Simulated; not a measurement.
# HfN: response to strain

Aim: deform HfN (equal xx and yy strain of -3 %) and compute stress, forces and field gradients with LAPW, PAW and all-electron datasets made for the crystal.

Computed with an electronic-structure code (DFT LDA, scalar-relativistic, unless a step's input says otherwise).

## Step 1: The starting structure

Symmetry: Fm-3m, No. 225, cubic system. The conventional cell has a = 4.518 Å, b = 4.518 Å, c = 4.518 Å, α = 90.00°, β = 90.00°, γ = 90.00°. Hf (site symmetry m-3m) has 6 N at 2.26 Å as nearest neighbours. N (site symmetry m-3m) has 6 Hf at 2.26 Å as nearest neighbours.

Coordinates:

```xyz
2
Lattice="0.0000 2.2590 2.2590 2.2590 0.0000 2.2590 2.2590 2.2590 0.0000" Properties=species:S:1:pos:R:3 pbc="T T T"
Hf    0.0000    0.0000    0.0000
N     2.2590    2.2590    2.2590
```

Atoms are numbered in the order of the input: Hf1, N2.

## Step 2: The deformed structure

Space group Fm-3m before, I4/mmm after.

## Step 3: Full-potential LAPW

input.yaml

```yaml
crystal:
  lattice:
    - [0.0, 2.19123, 2.259]
    - [2.19123, 0.0, 2.259]
    - [2.19123, 2.19123, 0.0]
  atoms:
    - { symbol: Hf, position: [0.0, 0.0, 0.0] }
    - { symbol: "N", position: [0.5, 0.5, 0.5] }
kpoints:
  mp_grid: { grid: [10, 10, 10] }
  band_path:
    path:
      - [0.0, 0.0, 0.0]
      - [0.0, 0.5, 0.5]
      - [0.25, 0.75, 0.5]
      - [0.0, 0.5, 0.0]
      - [0.0, 0.0, 0.0]
      - [0.5, 0.5, 0.0]
      - [0.3676125, 0.6323875, 0.0]
      - [-0.3676125, 0.3676125, 0.0]
      - [0.0, 0.0, 0.0]
    npoints: 5
scf:
  occupations: { method: fermi_dirac, width: 0.03 }
hamiltonian:
  xc: lda
  pseudopotentials: { kind: all_electron, lapw: { basis_error: 0.001 } }
output:
  forces: true
  stress: true
  eigenvalues: true
```

On the command line:

```console
$ dft run input.yaml --threads 1 --pin off --max-ram 3072MiB --backend cpu --events-out ev --progress --plain --runs-dir out
```

The program printed, cut to the lines that bear on the results:

```text
LAPW: plane waves up to 9.808 Å⁻¹, error target 1.0e-3 eV per atom; small_component_spin mean_spin; N in spheres of 0.922 Å, 7 of its electrons in bands, Dirac shells []; Hf in spheres of 1.269 Å, 42 of its electrons in bands, Dirac shells []
[...]
Pseudopotentials: kind: all_electron
Pseudopotential: Hf, LAPW, valence charge 42, Koelling and Harmon's equation, gaussian nucleus
Pseudopotential: N, LAPW, valence charge 7, Koelling and Harmon's equation, gaussian nucleus
Functional definition: SPW92
[...]
Crystal: 2 atoms, lattice volume = 21.693 Å³
Basis set: ecut = 366.48920765483086 eV, 331 PW (Γ), exchange–correlation at level 2
Bands: 30, of which v1, the nominal top of the filled ones, is band 25 counted from 1 (24 counted from 0)
Symmetry: 16 space group operations
Space group: I4/mmm (ITA 139), of the structure as read, at distance tolerance 2.8e-5 Å
k-points: 102 of 1000
[...]
SCF iter   1: F=—  HF=-411491.835414 eV  |F-HF|=—  |Δ(HF+E_count)|=         —  Δρ=1.32e-1  dr2=4.73e0  ethr=9.64e-3  ⟨swp⟩=2.0  Hψ=19158  notcnv=0
[...]
the basis was enlarged: its passes take 170.6 KiB over the memory plan, 1 of 1 planned eigensolver slots
[...]
SCF iter  10: F=-411489.836535 eV  HF=-411489.836535 eV  |F-HF|=5.02e-8  |Δ(HF+E_count)|=   4.66e-8  Δρ=1.10e-5  dr2=2.74e-8  ethr=4.18e-10  ⟨swp⟩=2.0  Hψ=9133  notcnv=0
[...]
NSCF: frozen V_eff on 41 k-points
SCF converged after 10 iterations
Free energy (F): -411489.836535 eV
[...]
E sigma→0 (E₀):  -411489.835880 eV
Entropy (-TS):   -0.001310 eV (-0.655 meV/atom)
Fermi energy:    25.422718 eV
[...]
--- Forces (eV/Å), atoms counted from 1 ---
  atom   1  Hf    -0.00000000     0.00000000    -0.00000000
  atom   2  N      0.00000000    -0.00000000    -0.00000000
[...]
--- Stress (GPa, compression-positive) ---
       15.523524       0.000000      -0.000000
        0.000000      15.523524      -0.000000
       -0.000000      -0.000000      -2.203120
  P = ⅓ Tr σ = 9.6146 GPa (96.146 kbar)
--- Band table (eV; the first three rows and the last of 102) ---
[...]
```

It took 32 s on 1 thread of Arm Neoverse V2, shared host; peak memory 0.47 GiB.

Result: pressure 9.61 GPa; no gap.

## Step 4: PAW on the default files

input.yaml

```yaml
crystal:
  lattice:
    - [0.0, 2.19123, 2.259]
    - [2.19123, 0.0, 2.259]
    - [2.19123, 2.19123, 0.0]
  atoms:
    - { symbol: Hf, position: [0.0, 0.0, 0.0] }
    - { symbol: "N", position: [0.5, 0.5, 0.5] }
kpoints:
  mp_grid: { grid: [10, 10, 10] }
scf:
  occupations: { method: fermi_dirac, width: 0.03 }
hamiltonian:
  xc: lda
  pseudopotentials: { kind: paw }
output:
  forces: true
  stress: true
  eigenvalues: true
  efg: { contact_densities: true }
```

On the command line:

```console
$ dft run input.yaml --threads 1 --pin off --max-ram 3072MiB --backend cpu --events-out ev --progress --plain --runs-dir out
```

The program printed, cut to the lines that bear on the results:

```text
Hf: output.efg is read without spin–orbit coupling, which moves field gradients at and beside such atoms by some per cent and up to a factor of two; PAW files take it under magnetization.noncollinear and magnetization.spin_orbit
[...]
Pseudopotentials: kind: paw
Pseudopotential: Hf, paw, valence charge 26, recommended cutoff 420 eV (normal)
Pseudopotential: N, paw, valence charge 5, recommended cutoff 420 eV (normal)
[... 1 set-up line as earlier in the session ...]
[...]
Crystal: 2 atoms, lattice volume = 21.693 Å³
Basis set: ecut = 420 eV, 411 PW (Γ)
Bands: 20, of which v1, the nominal top of the filled ones, is band 16 counted from 1 (15 counted from 0)
[... 2 set-up lines as earlier in the session ...]
k-points: 102 of 1000
[...]
  atom   1  Hf    -0.00000000     0.00000000     0.00000000
  atom   2  N      0.00000000    -0.00000000    -0.00000000
[...]
--- Stress (GPa, compression-positive) ---
       15.355888       0.000000      -0.000000
        0.000000      15.355888      -0.000000
       -0.000000      -0.000000      -2.335238
  P = ⅓ Tr σ = 9.4588 GPa (94.588 kbar)
--- PAW observables at the nuclei: V_zz in 10²¹ V/m², potentials from the cell's mean, atoms counted from 1 ---
  atom   1  Hf V_zz =   +14.448789   η = 0.0000   by run symmetry: allowed
            electrostatic potential = -14188.817022 V   contact ρ = 7500143.614573 e/Å³
  atom   2  N  V_zz =    +1.071348   η = 0.0000   by run symmetry: allowed
            electrostatic potential = -529.617933 V   contact ρ = 1390.455139 e/Å³
--- Band table (eV; the first three rows and the last of 102) ---
  k-point 0: bands = ["-37.4917", "-5.8811", "-5.8576", "-5.8576", "7.3514", "12.5220", "12.5355", "12.5355", "12.5785", "12.6976", "12.7009", "12.7009", "21.9532", "22.1360", "22.1360", "24.3053", "24.6736", "24.6736", "26.4480", "27.2759"]
[...]
```

Wall time 4 s (1 thread of Arm Neoverse V2, shared host); peak memory 0.38 GiB.

Read from it: pressure 9.46 GPa; no gap; Vzz Hf1 14.45 (η = 0.00), N2 1.07 (η = 0.00) (10²¹ V/m²).

## Step 5: All-electron PAW on datasets made for the crystal

input.yaml, as its differences from that of step 4:

```diff
@@ -14,3 +14,3 @@
   xc: lda
-  pseudopotentials: { kind: paw }
+  pseudopotentials: { kind: all_electron, datasets: crystal }
 output:
```

On the command line:

```console
$ dft run input.yaml --threads 1 --pin off --max-ram 3072MiB --backend cpu --events-out ev --progress --plain --runs-dir out
```

The program printed, cut to the lines that bear on the results:

```text
[...]
band count auto-derived: 22 (N_el = 31.0; filled up to band 16; 20 by the electrons, moments and atoms)
Hf: output.efg is read without spin–orbit coupling, which moves field gradients at and beside such atoms by some per cent and up to a factor of two; PAW files take it under magnetization.noncollinear and magnetization.spin_orbit
[...]
[... 1 set-up line as earlier in the session ...]
Pseudopotential: Hf, paw, valence charge 26, recommended cutoff 440 eV (normal), Koelling and Harmon's equation, gaussian nucleus
Pseudopotential: N, paw, valence charge 5, recommended cutoff 440 eV (normal), Koelling and Harmon's equation, gaussian nucleus
[... 1 set-up line as earlier in the session ...]
[...]
Crystal: 2 atoms, lattice volume = 21.693 Å³
Basis set: ecut = 440 eV, 475 PW (Γ)
Bands: 22, of which v1, the nominal top of the filled ones, is band 16 counted from 1 (15 counted from 0)
[... 1 set-up line as earlier in the session ...]
[...]
  atom   1  Hf     0.00000000     0.00000000     0.00000000
  atom   2  N      0.00000000    -0.00000000    -0.00000000
[...]
--- Stress (GPa, compression-positive) ---
       15.518153       0.000000      -0.000000
        0.000000      15.518153      -0.000000
       -0.000000      -0.000000      -2.204060
  P = ⅓ Tr σ = 9.6107 GPa (96.107 kbar)
--- PAW observables at the nuclei: V_zz in 10²¹ V/m², potentials from the cell's mean, atoms counted from 1 ---
  atom   1  Hf V_zz =   +14.402206   η = 0.0000   by run symmetry: allowed
            electrostatic potential = -14182.898920 V   contact ρ = 7496490.768216 e/Å³
  atom   2  N  V_zz =    +1.066831   η = 0.0000   by run symmetry: allowed
            electrostatic potential = -527.549027 V   contact ρ = 1390.710218 e/Å³
--- Band table (eV; the first three rows and the last of 102) ---
  k-point 0: bands = ["-37.0987", "-5.4904", "-5.4682", "-5.4682", "7.7367", "12.9144", "12.9265", "12.9265", "12.9704", "13.0894", "13.0927", "13.0927", "22.3394", "22.5236", "22.5236", "24.6834", "25.0523", "25.0523", "26.8278", "27.6547"]
[...]
```

Wall time 15 s (1 thread of Arm Neoverse V2, shared host); peak memory 0.62 GiB.

In short: pressure 9.61 GPa; no gap; Vzz Hf1 14.40 (η = 0.00), N2 1.07 (η = 0.00) (10²¹ V/m²).

## Step 6: Stress and forces compared

Stress (GPa, compression positive):

```csv
method,xx,yy,zz,yz,xz,xy
LAPW,15.52,15.52,-2.20,0.00,0.00,0.00
PAW,15.36,15.36,-2.34,0.00,0.00,0.00
crystal datasets,15.52,15.52,-2.20,0.00,0.00,0.00
```

| method | pressure (GPa) | Vzz Hf1 (10²¹ V/m²) | Vzz N2 (10²¹ V/m²) | SCF cycles, all passes |
| --- | --- | --- | --- | --- |
| LAPW | 9.61 | – | – | 10 |
| PAW | 9.46 | 14.45 | 1.07 | 6 |
| crystal datasets | 9.61 | 14.40 | 1.07 | 9 |

## Step 7: What came out

| quantity | value |
| --- | --- |
| pressure | LAPW 9.61, PAW 9.46, crystal datasets 9.61 GPa |
| largest shear or deviatoric stress (LAPW) | 11.82 GPa |

The largest part of the stress beyond the pressure is 11.82 GPa in size, in the zz component; the atoms are carried along and not relaxed. No run of the undeformed cell stands beside it, so the pressure holds what the given cell had before the change. PAW: stress within 0.17 GPa of LAPW. Crystal datasets: stress within 0.01 GPa of LAPW. Spin-orbit coupling is left out, though the cell holds Hf; in elements this heavy it can shift bands and gaps by tenths of an eV. 
